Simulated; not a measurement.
**TiC (Khamrabaevite): field gradients as cell or settings change**

Aim: follow the field gradients at the nuclei of TiC (Khamrabaevite) through further changes. The cell is a COD entry. Its positions were relaxed in an earlier run. Planned: z stretched by -2 %, ions relaxed; z stretched by -1 %, ions relaxed; z stretched by +1 %, ions relaxed; z stretched by +2 %, ions relaxed.

Program: an electronic-structure code. Level of theory: DFT, PBE, plane-wave PAW, default files, scalar-relativistic, frozen cores. These are calculated values, not measurements.

## 1. The starting structure

The structure is cubic, space group Fm-3m (No. 225). Conventional cell: a = 4.328 Å, b = 4.328 Å, c = 4.328 Å, α = 90.00°, β = 90.00°, γ = 90.00°. Ti (site symmetry m-3m) is surrounded by 6 C at 2.16 Å. C (site symmetry m-3m) has 6 Ti at 2.16 Å as nearest neighbours.

Coordinates:

```
Ti C
1.0
     0.00000    2.16400    2.16400
     2.16400    0.00000    2.16400
     2.16400    2.16400    0.00000
Ti C
1 1
Direct
  0.00000 0.00000 0.00000
  0.50000 0.50000 0.50000
```

The earlier run gave: no gap over 0.1 eV on the mesh, largest force 0.000 eV/Å, pressure 0.9 GPa.

The printed gradients, by site:

```tsv
site	atoms	first shell	V_zz (10²¹ V/m²)	η	C_Q (MHz)
Ti	1	6 C at 2.16 Å	0.00	–	0 (⁴⁹Ti)
C	2	6 Ti at 2.16 Å	0.00	–	–
```

Conventions: |V_zz| ≥ |V_yy| ≥ |V_xx|, η = (V_xx − V_yy)/V_zz, C_Q = eQV_zz/h. Nuclear quadrupole moments: year-2017 set (Pyykkö). A dash under C_Q marks elements without a common quadrupolar isotope.

## 2. Z stretched by -2 %, ions relaxed

Input file input.yaml:

```yaml
crystal:
  lattice:
    - [0.0, 2.164, 2.12072]
    - [2.164, 0.0, 2.12072]
    - [2.164, 2.164, 0.0]
  atoms:
    - { symbol: Ti, position: [0.0, 0.0, 0.0] }
    - { symbol: C, position: [0.5, 0.5, 0.5] }
kpoints:
  mp_grid: { grid: [18, 18, 18] }
scf:
  occupations: { method: fermi_dirac, width: 0.05 }
hamiltonian:
  xc: pbe
  pseudopotentials: { kind: paw, frozen_core: stored }
output:
  forces: true
  stress: true
  populations: true
  efg: { quadrupole_moments_barn: { Ti: 0.247 } }
relax:
  f_tol: 0.02
  max_steps: 60
```

Run with:

```
$ dft run input.yaml --threads 1 --pin off --max-ram 3072MiB --backend cpu --events-out ev --progress --plain --runs-dir out
```

Standard output:

```text
Warning: output.stress: scf.convergence.dr2_threshold = 1e-7 eV (the SCF's general default) is looser than the 2e-10 eV advised for a printed stress (1e-10 eV for each atom of the cell: 2). What an SCF threshold leaves in a stress goes as its square root, and in the free energy as the threshold itself, and one threshold admits the most on a small cell: of the crystals measured, under no hybrid functional and no lock of the moments, on runs that ended without the residual-converged pass, on stresses that held no estimate of that error, the worst erred by over 100 MPa in a component at 1e-7 eV an atom and by under 5 at 1e-10. Every solve of this run answers to scf.convergence.dr2_threshold, and the tensor of one is reported: a single SCF on the reported geometry and on this run's grids (its basis.xc_grid and basis.ecutrho_ratio typed), with scf.convergence.dr2_threshold at 2e-10 eV or tighter, prints it and tightens no other solve. Else set scf.convergence.dr2_threshold to 2e-10 eV or tighter. The threshold is an SCF's pass mark: one that does not reach it within its budget of iterations ends unconverged, or closes short of it on a stop that the run arms, and scf.convergence.dr2_threshold's page says what that costs each kind of run
Warning: RAYON_NUM_THREADS=1 ignored (pool sized by the plan → 1); use --threads N
Engine: dft, x86_64-unknown-linux-gnu
Pseudopotentials: kind: paw
Pseudopotential: Ti, paw, valence charge 12, recommended cutoff 420 eV (normal), Ti.paw
Pseudopotential: C, paw, valence charge 4, recommended cutoff 420 eV (normal), C.paw
Functional definition: PBE
  parameter kappa = 0.804
  parameter beta = 0.06672455060314922
  exchange = pbe_x(kappa = kappa, mu = beta*pi^2/3)
  correlation = pbe_c(beta = beta)
Crystal: 2 atoms, lattice volume = 19.862 Å³
Basis set: ecut = 420 eV, 387 PW (Γ), exchange–correlation on 48×48×48 points (8 copies of the dense FFT grid, shifted against one another)
Bands: 12, of which v1, the nominal top of the filled ones, is band 8 counted from 1 (7 counted from 0)
Symmetry: 16 space group operations
Space group: I4/mmm (ITA 139), of the structure as read, at distance tolerance 2.7e-5 Å
k-points: 480 of 5832
Non-local potential: Ti, projectors of the file, l = 0: 3, l = 1: 2, l = 2: 3, l = 3: 1
Non-local potential: C, projectors of the file, l = 0: 2, l = 1: 2, l = 2: 1
PAW form: soft (Blöchl's): semilocal exchange-correlation on the pseudo side does not see the compensation charge
PAW one-centre angular grid: Ti, 590 points (default); XC on 64 Gauss nodes
PAW one-centre angular grid: C, 110 points (default); XC on 64 Gauss nodes
Initial density: superposition of atomic densities (neutral atoms: chi_scale 0, normalization atom), corrected by the library's trained network
Initial wavefunctions: pseudopotential atomic-orbital guess
Functional: x = pbe(κ = 0.804, μ = 0.2195149727645171), c = pbe(β = 0.06672455060314922)
SCF iter   1: F=—  HF=-2752.257236 eV  |F-HF|=—  |Δ(HF+E_count)|=         —  Δρ=3.77e-3  dr2=2.09e-3  ethr=1.77e-3  ⟨swp⟩=4.3  Hψ=28593  notcnv=0
preconditioner: auto → none  [metal: Δε(μ)=0.015 eV  Ē_g=8.006 eV  σ=0.050 eV  W_gap=0.07  n_scr=8 (ndim 8)  ℏωp=23.6 eV  f_vac=0.000  D(μ)=0.31/eV (n_scr^D=0)  sad-step TF]
SCF iter   2: F=—  HF=-2752.256791 eV  |F-HF|=—  |Δ(HF+E_count)|=   4.45e-4  Δρ=2.40e-3  dr2=9.80e-4  ethr=1.31e-5  ⟨swp⟩=1.0  Hψ=9600  notcnv=0
SCF iter   3: F=—  HF=-2752.256667 eV  |F-HF|=—  |Δ(HF+E_count)|=   1.25e-4  Δρ=1.83e-4  dr2=2.12e-6  ethr=6.12e-6  ⟨swp⟩=2.1  Hψ=6640  notcnv=0
SCF iter   4: F=—  HF=-2752.256667 eV  |F-HF|=—  |Δ(HF+E_count)|=   8.07e-7  Δρ=3.87e-5  dr2=1.52e-7  ethr=1.32e-8  ⟨swp⟩=2.0  Hψ=9117  notcnv=0
iter 5 did not close the SCF: its close was put off for the readings that it lacked (scf_convergence_deferred on its scf_iter line)
SCF iter   5: F=-2752.256667 eV  HF=-2752.256667 eV  |F-HF|=8.81e-10  |Δ(HF+E_count)|=   4.43e-8  Δρ=6.87e-6  dr2=6.37e-9  ethr=9.47e-10  ⟨swp⟩=2.0  Hψ=9500  notcnv=0
SCF iter   6: F=-2752.256667 eV  HF=-2752.256667 eV  |F-HF|=4.73e-11  |Δ(HF+E_count)|=   1.92e-9  Δρ=7.49e-7  dr2=7.42e-11  ethr=3.98e-11  ⟨swp⟩=2.0  Hψ=17442  notcnv=0
SCF 1 converged in 6 iterations: F = -2752.256667 eV  dr2 = 7.42e-11
relax step   1: F+E_penalty+E_count = -2752.25666729 eV  Δ(F+E_penalty+E_count) = +0.000e0 eV  max|allowed force component| = 1.972e-30 eV/Å  Δτ_max = 0.0000 Å  (6 SCF iters, accepted)
NSCF: frozen V_eff on 480 k-points
the band table was solved once a step of the walk had ended and its energy, with any forces and stress, was formed, with the checks that follow a solve (31487 applications of the Hamiltonian). They found nothing against the state; the energy, forces and stress were not computed again (output.eigenvalues in the input reference)
SCF converged after 6 iterations
Free energy (F): -2752.256667 eV
Harris-Foulkes:  -2752.256667 eV  (|F-HF|=4.73e-11)
Internal energy: -2752.254152 eV  (E = F + TS)
E sigma→0 (E₀):  -2752.255410 eV
Entropy (-TS):   -0.002515 eV (-1.258 meV/atom)
Fermi energy:    15.092082 eV
--- Per-component energies (eV) ---
  E_band       = -104.553613
  E_kinetic    = 363.799925
  E_local      = -762.137042  (includes V_loc(G=0)·N_el)
  E_nonlocal   = 32.079134
  E_hartree    = 310.925094
  E_xc         = -147.845023
  E_vxc        = -184.672379  (∫ρ·V_xc dr)
  E_paw        = -1145.412673  (= ΣΔE_a)
  E_vpaw       = -175.473593  (= ΣTr[D̂ρ^β])
  E_aug_tail   = 0.000141  (compensation charges beyond the density's cutoff)
  E_ewald      = -1403.663708
  E_smearing   = -0.002515  (= −TS)
  E_closure    = 0.000000  (closes the sum)
  Σ components = -2752.256667   (vs F -2752.256667, Δ=0.00e0)
--- Forces (eV/Å), atoms counted from 1 ---
  atom   1  Ti    -0.00000000     0.00000000     0.00000000
  atom   2  C      0.00000000     0.00000000    -0.00000000
  max |Σ_I F_I| component: 2.37e-30 eV/Å
--- Stress (GPa, compression-positive) ---
        3.411248       0.000000       0.000000
        0.000000       3.411248       0.000000
        0.000000       0.000000      12.439790
  P = ⅓ Tr σ = 6.4208 GPa (64.208 kbar)
--- PAW observables at the nuclei: V_zz in 10²¹ V/m², potentials from the cell's mean, atoms counted from 1 ---
  atom   1  Ti V_zz =    -1.740639   η = 0.0000   by run symmetry: allowed   C_q = -10.3959 MHz
            electrostatic potential = -2533.564088 V   contact ρ = none
  atom   2  C  V_zz =    -0.235705   η = 0.0000   by run symmetry: allowed
            electrostatic potential = -422.719011 V   contact ρ = none
--- Band table (eV; the first three rows and the last of 480) ---
  k-point 0: bands = ["-41.3941", "-17.4251", "-17.4251", "-17.4018", "2.5799", "15.7412", "15.7412", "15.8958", "16.7603", "16.7603", "16.7815", "16.8451"]
  k-point 1: bands = ["-41.3916", "-17.4385", "-17.4269", "-17.4068", "2.6522", "15.4074", "15.5823", "15.7024", "16.1351", "16.1978", "17.0030", "17.6723"]
  k-point 2: bands = ["-41.3846", "-17.4845", "-17.4321", "-17.4134", "2.8653", "14.6524", "14.9234", "15.0187", "16.1504", "16.2072", "17.3172", "18.6284"]
  k-point 479: bands = ["-41.2813", "-17.8811", "-17.6196", "-17.6196", "4.8990", "11.7899", "13.3785", "14.9627", "14.9627", "17.8991", "18.7345", "18.7345"]
--- Relaxed structure (1 steps of the walk, 1 accepted, 0 SCFs on fresh bases) ---
  F+E_penalty+E_count = -2752.25666729 eV   max|allowed force component| = 1.972e-30 eV/Å
  atoms:
    - { symbol: Ti, position: [0.0, 0.0, 0.0] }
    - { symbol: C, position: [0.5, 0.5, 0.5] }
--- Löwdin populations: 2 sites ---
  site symbol       q [e]
     0     Ti     11.1734
     1      C      4.7785
  spilling = 0.003007 (of n_electrons = 16.000000)
```

Wall time 34 s (1 thread of Intel Xeon at 2.50GHz (Skylake/Cascade Lake), shared host); peak memory 0.45 GiB.

No atom moved: the forces were under the tolerance from the start.

At the end: no gap over 0.1 eV on the mesh, largest force 0.000 eV/Å, pressure 6.4 GPa.

The printed gradients, by site:

| site | atoms | first shell | V_zz (10²¹ V/m²) | η | C_Q (MHz) |
| --- | --- | --- | --- | --- | --- |
| Ti | 1 | 6 C at 2.12–2.16 Å | -1.74 | 0.00 | -10.4 (⁴⁹Ti) |
| C | 2 | 6 Ti at 2.12–2.16 Å | -0.24 | 0.00 | – |

Direction of the V_zz axis (Cartesian unit vector):

```csv
site,atom,x,y,z
Ti,1,0.00,0.00,1.00
C,2,0.00,0.00,1.00
```

## 3. Z stretched by -1 %, ions relaxed

input.yaml: that of step 2 with these lines changed.

```diff
@@ -2,4 +2,4 @@
   lattice:
-    - [0.0, 2.164, 2.12072]
-    - [2.164, 0.0, 2.12072]
+    - [0.0, 2.164, 2.14236]
+    - [2.164, 0.0, 2.14236]
     - [2.164, 2.164, 0.0]
@@ -20,2 +20,6 @@
   efg: { quadrupole_moments_barn: { Ti: 0.247 } }
+  write_density: true
+  write_potential: true
+  elf: true
+  volumetric_format: npy
 relax:
```

Run with:

```
$ dft run input.yaml --threads 1 --pin off --max-ram 3072MiB --backend cpu --events-out ev --progress --plain --runs-dir out
```

Standard output (excerpt; [...] marks lines left out):

```text
Warning: output.stress: scf.convergence.dr2_threshold = 1e-7 eV (the SCF's general default) is looser than the 2e-10 eV advised for a printed stress (1e-10 eV for each atom of the cell: 2). What an SCF threshold leaves in a stress goes as its square root, and in the free energy as the [...]
Warning: RAYON_NUM_THREADS=1 ignored (pool sized by the plan → 1); use --threads N
[...]
[... 4 set-up lines as earlier in the session ...]
[...]
Crystal: 2 atoms, lattice volume = 20.065 Å³
Basis set: ecut = 420 eV, 395 PW (Γ), exchange–correlation on 48×48×48 points (8 copies of the dense FFT grid, shifted against one another)
Bands: 12, of which v1, the nominal top of the filled ones, is band 8 counted from 1 (7 counted from 0)
[... 2 set-up lines as earlier in the session ...]
k-points: 480 of 5832
[...]
        0.000000       2.119751       0.000000
        0.000000       0.000000       6.348789
  P = ⅓ Tr σ = 3.5294 GPa (35.294 kbar)
--- PAW observables at the nuclei: V_zz in 10²¹ V/m², potentials from the cell's mean, atoms counted from 1 ---
  atom   1  Ti V_zz =    -0.861265   η = 0.0000   by run symmetry: allowed   C_q = -5.1439 MHz
            electrostatic potential = -2533.318471 V   contact ρ = none
  atom   2  C  V_zz =    -0.121467   η = 0.0000   by run symmetry: allowed
            electrostatic potential = -422.502311 V   contact ρ = none
--- Band table (eV; the first three rows and the last of 480) ---
  k-point 0: bands = ["-41.6025", "-17.6348", "-17.6348", "-17.6224", "2.4500", "15.5858", "15.5858", "15.6616", "16.5856", "16.5856", "16.6211", "16.6256"]
[...]
--- Relaxed structure (1 steps of the walk, 1 accepted, 0 SCFs on fresh bases) ---
  F+E_penalty+E_count = -2752.26848470 eV   max|allowed force component| = 9.466e-30 eV/Å
  atoms:
    - { symbol: Ti, position: [0.0, 0.0, 0.0] }
    - { symbol: C, position: [0.49999999999999994, 0.49999999999999994, 0.49999999999999994] }
--- Löwdin populations: 2 sites ---
  site symbol       q [e]
     0     Ti     11.1677
     1      C      4.7837
  spilling = 0.003037 (of n_electrons = 16.000000)
```

It took 29 s on 1 thread of Intel Xeon at 2.50GHz (Skylake/Cascade Lake), shared host; peak memory 0.45 GiB.

No atom moved: the forces were under the tolerance from the start.

At the end: no gap over 0.1 eV on the mesh, largest force 0.000 eV/Å, pressure 3.5 GPa.

Against step 2 (V_zz in 10²¹ V/m²):

```csv
site,atoms,"V_zz, step 2","V_zz, step 3","η, step 2","η, step 3"
Ti,1,-1.74,-0.86,0.00,0.00
C,2,-0.24,-0.12,0.00,0.00
```

The sizes of the gradients above 0.15 moved by 51 % at Ti (-1.74 to -0.86). With rigid cores the core electrons don't respond to the crystal's field.

The maps below are laid out on this run's own conventional cell (a, b, c = 3.060, 3.060, 4.285 Å).

Density in a lattice plane of the grid's cell (edges 3.06 and 4.28 Å, at 0.000 of the third edge), which holds Ti and C.

Ten even steps from '0' (0.14 e/Å³) to '9' (10.13 e/Å³):
```
986410000000001468
654200000000000245
321000000000000012
000000000000000000
000000000000000000
000000000000000000
000000000000000000
111000000000000011
111100000000000111
111100000000000111
111100000000000111
111000000000000011
000000000000000000
000000000000000000
000000000000000000
000000000000000000
321000000000000012
654200000000000245
986410000000001468
997520000000002579
```
Columns run along the first of these edges and rows up along the second, over one cell in 18 and 20 even steps from the bottom left corner. Atoms in the plane (fractional): Ti at (0.00, 0.00), C at (0.00, 0.50).

ELF in the same plane.

Ten even steps from '0' (0.00) to '9' (0.78):
```
136753112221135763
677641012221014677
776420012221002467
443211112221111234
443333222222233334
887765432223456778
999998643234689999
779999753235799997
136999853235899963
015899853235899851
136999853235899963
779999753235799997
999998643234689999
887765432223456778
443333222222233334
443211112221111234
776420012221002467
677641012221014677
136753112221135763
004763112221136740
```
Columns run along the first of these edges and rows up along the second, over one cell in 18 and 20 even steps from the bottom left corner. Atoms in the plane (fractional): Ti at (0.00, 0.00), C at (0.00, 0.50).

Both are smooth fields of the valence electrons: close to the nuclei they are not physical.

Outside the cores ELF peaks at 0.80 in the shell around C, 0.7 Å from C.

## 4. Z stretched by +1 %, ions relaxed

input.yaml: that of step 3 with these lines changed.

```diff
@@ -2,4 +2,4 @@
   lattice:
-    - [0.0, 2.164, 2.14236]
-    - [2.164, 0.0, 2.14236]
+    - [0.0, 2.164, 2.18564]
+    - [2.164, 0.0, 2.18564]
     - [2.164, 2.164, 0.0]
@@ -20,6 +20,2 @@
   efg: { quadrupole_moments_barn: { Ti: 0.247 } }
-  write_density: true
-  write_potential: true
-  elf: true
-  volumetric_format: npy
 relax:
```

Run with:

```
$ dft run input.yaml --threads 1 --pin off --max-ram 3072MiB --backend cpu --events-out ev --progress --plain --runs-dir out
```

Standard output (excerpt; [...] marks lines left out):

```text
Warning: output.stress: scf.convergence.dr2_threshold = 1e-7 eV (the SCF's general default) is looser than the 2e-10 eV advised for a printed stress (1e-10 eV for each atom of the cell: 2). What an SCF threshold leaves in a stress goes as its square root, and in the free energy as the [...]
Warning: RAYON_NUM_THREADS=1 ignored (pool sized by the plan → 1); use --threads N
[...]
[... 4 set-up lines as earlier in the session ...]
[...]
Crystal: 2 atoms, lattice volume = 20.470 Å³
Basis set: ecut = 420 eV, 411 PW (Γ), exchange–correlation on 48×48×48 points (8 copies of the dense FFT grid, shifted against one another)
Bands: 12, of which v1, the nominal top of the filled ones, is band 8 counted from 1 (7 counted from 0)
[... 2 set-up lines as earlier in the session ...]
k-points: 480 of 5832
[...]
        0.000000      -0.323016      -0.000000
       -0.000000      -0.000000      -4.017073
  P = ⅓ Tr σ = -1.5544 GPa (-15.544 kbar)
--- PAW observables at the nuclei: V_zz in 10²¹ V/m², potentials from the cell's mean, atoms counted from 1 ---
  atom   1  Ti V_zz =    +0.847095   η = 0.0000   by run symmetry: allowed   C_q = +5.0592 MHz
            electrostatic potential = -2532.847102 V   contact ρ = none
  atom   2  C  V_zz =    +0.125839   η = 0.0000   by run symmetry: allowed
            electrostatic potential = -422.083730 V   contact ρ = none
--- Band table (eV; the first three rows and the last of 480) ---
  k-point 0: bands = ["-42.0057", "-18.0524", "-18.0387", "-18.0387", "2.1991", "15.2112", "15.2844", "15.2844", "16.2064", "16.2331", "16.2419", "16.2419"]
[...]
--- Relaxed structure (1 steps of the walk, 1 accepted, 0 SCFs on fresh bases) ---
  F+E_penalty+E_count = -2752.27094983 eV   max|allowed force component| = 2.110e-29 eV/Å
  atoms:
    - { symbol: Ti, position: [0.0, 0.0, 0.0] }
    - { symbol: C, position: [0.5000000000000001, 0.5000000000000001, 0.4999999999999999] }
--- Löwdin populations: 2 sites ---
  site symbol       q [e]
     0     Ti     11.1573
     1      C      4.7932
  spilling = 0.003095 (of n_electrons = 16.000000)
```

It took 38 s on 1 thread of Intel Xeon at 2.50GHz (Skylake/Cascade Lake), shared host; peak memory 0.45 GiB.

No atom moved: the forces were under the tolerance from the start.

At the end: no gap over 0.1 eV on the mesh, largest force 0.000 eV/Å, pressure -1.6 GPa.

Against step 2 (V_zz in 10²¹ V/m²):

```csv
site,atoms,"V_zz, step 2","V_zz, step 4","η, step 2","η, step 4"
Ti,1,-1.74,0.85,0.00,0.00
C,2,-0.24,0.13,0.00,0.00
```

The sizes of the gradients above 0.15 moved by 51 % at Ti (-1.74 to 0.85), with a change of sign at Ti, C. With rigid cores the core electrons don't respond to the crystal's field.

(Continued in part 2 of 2.)
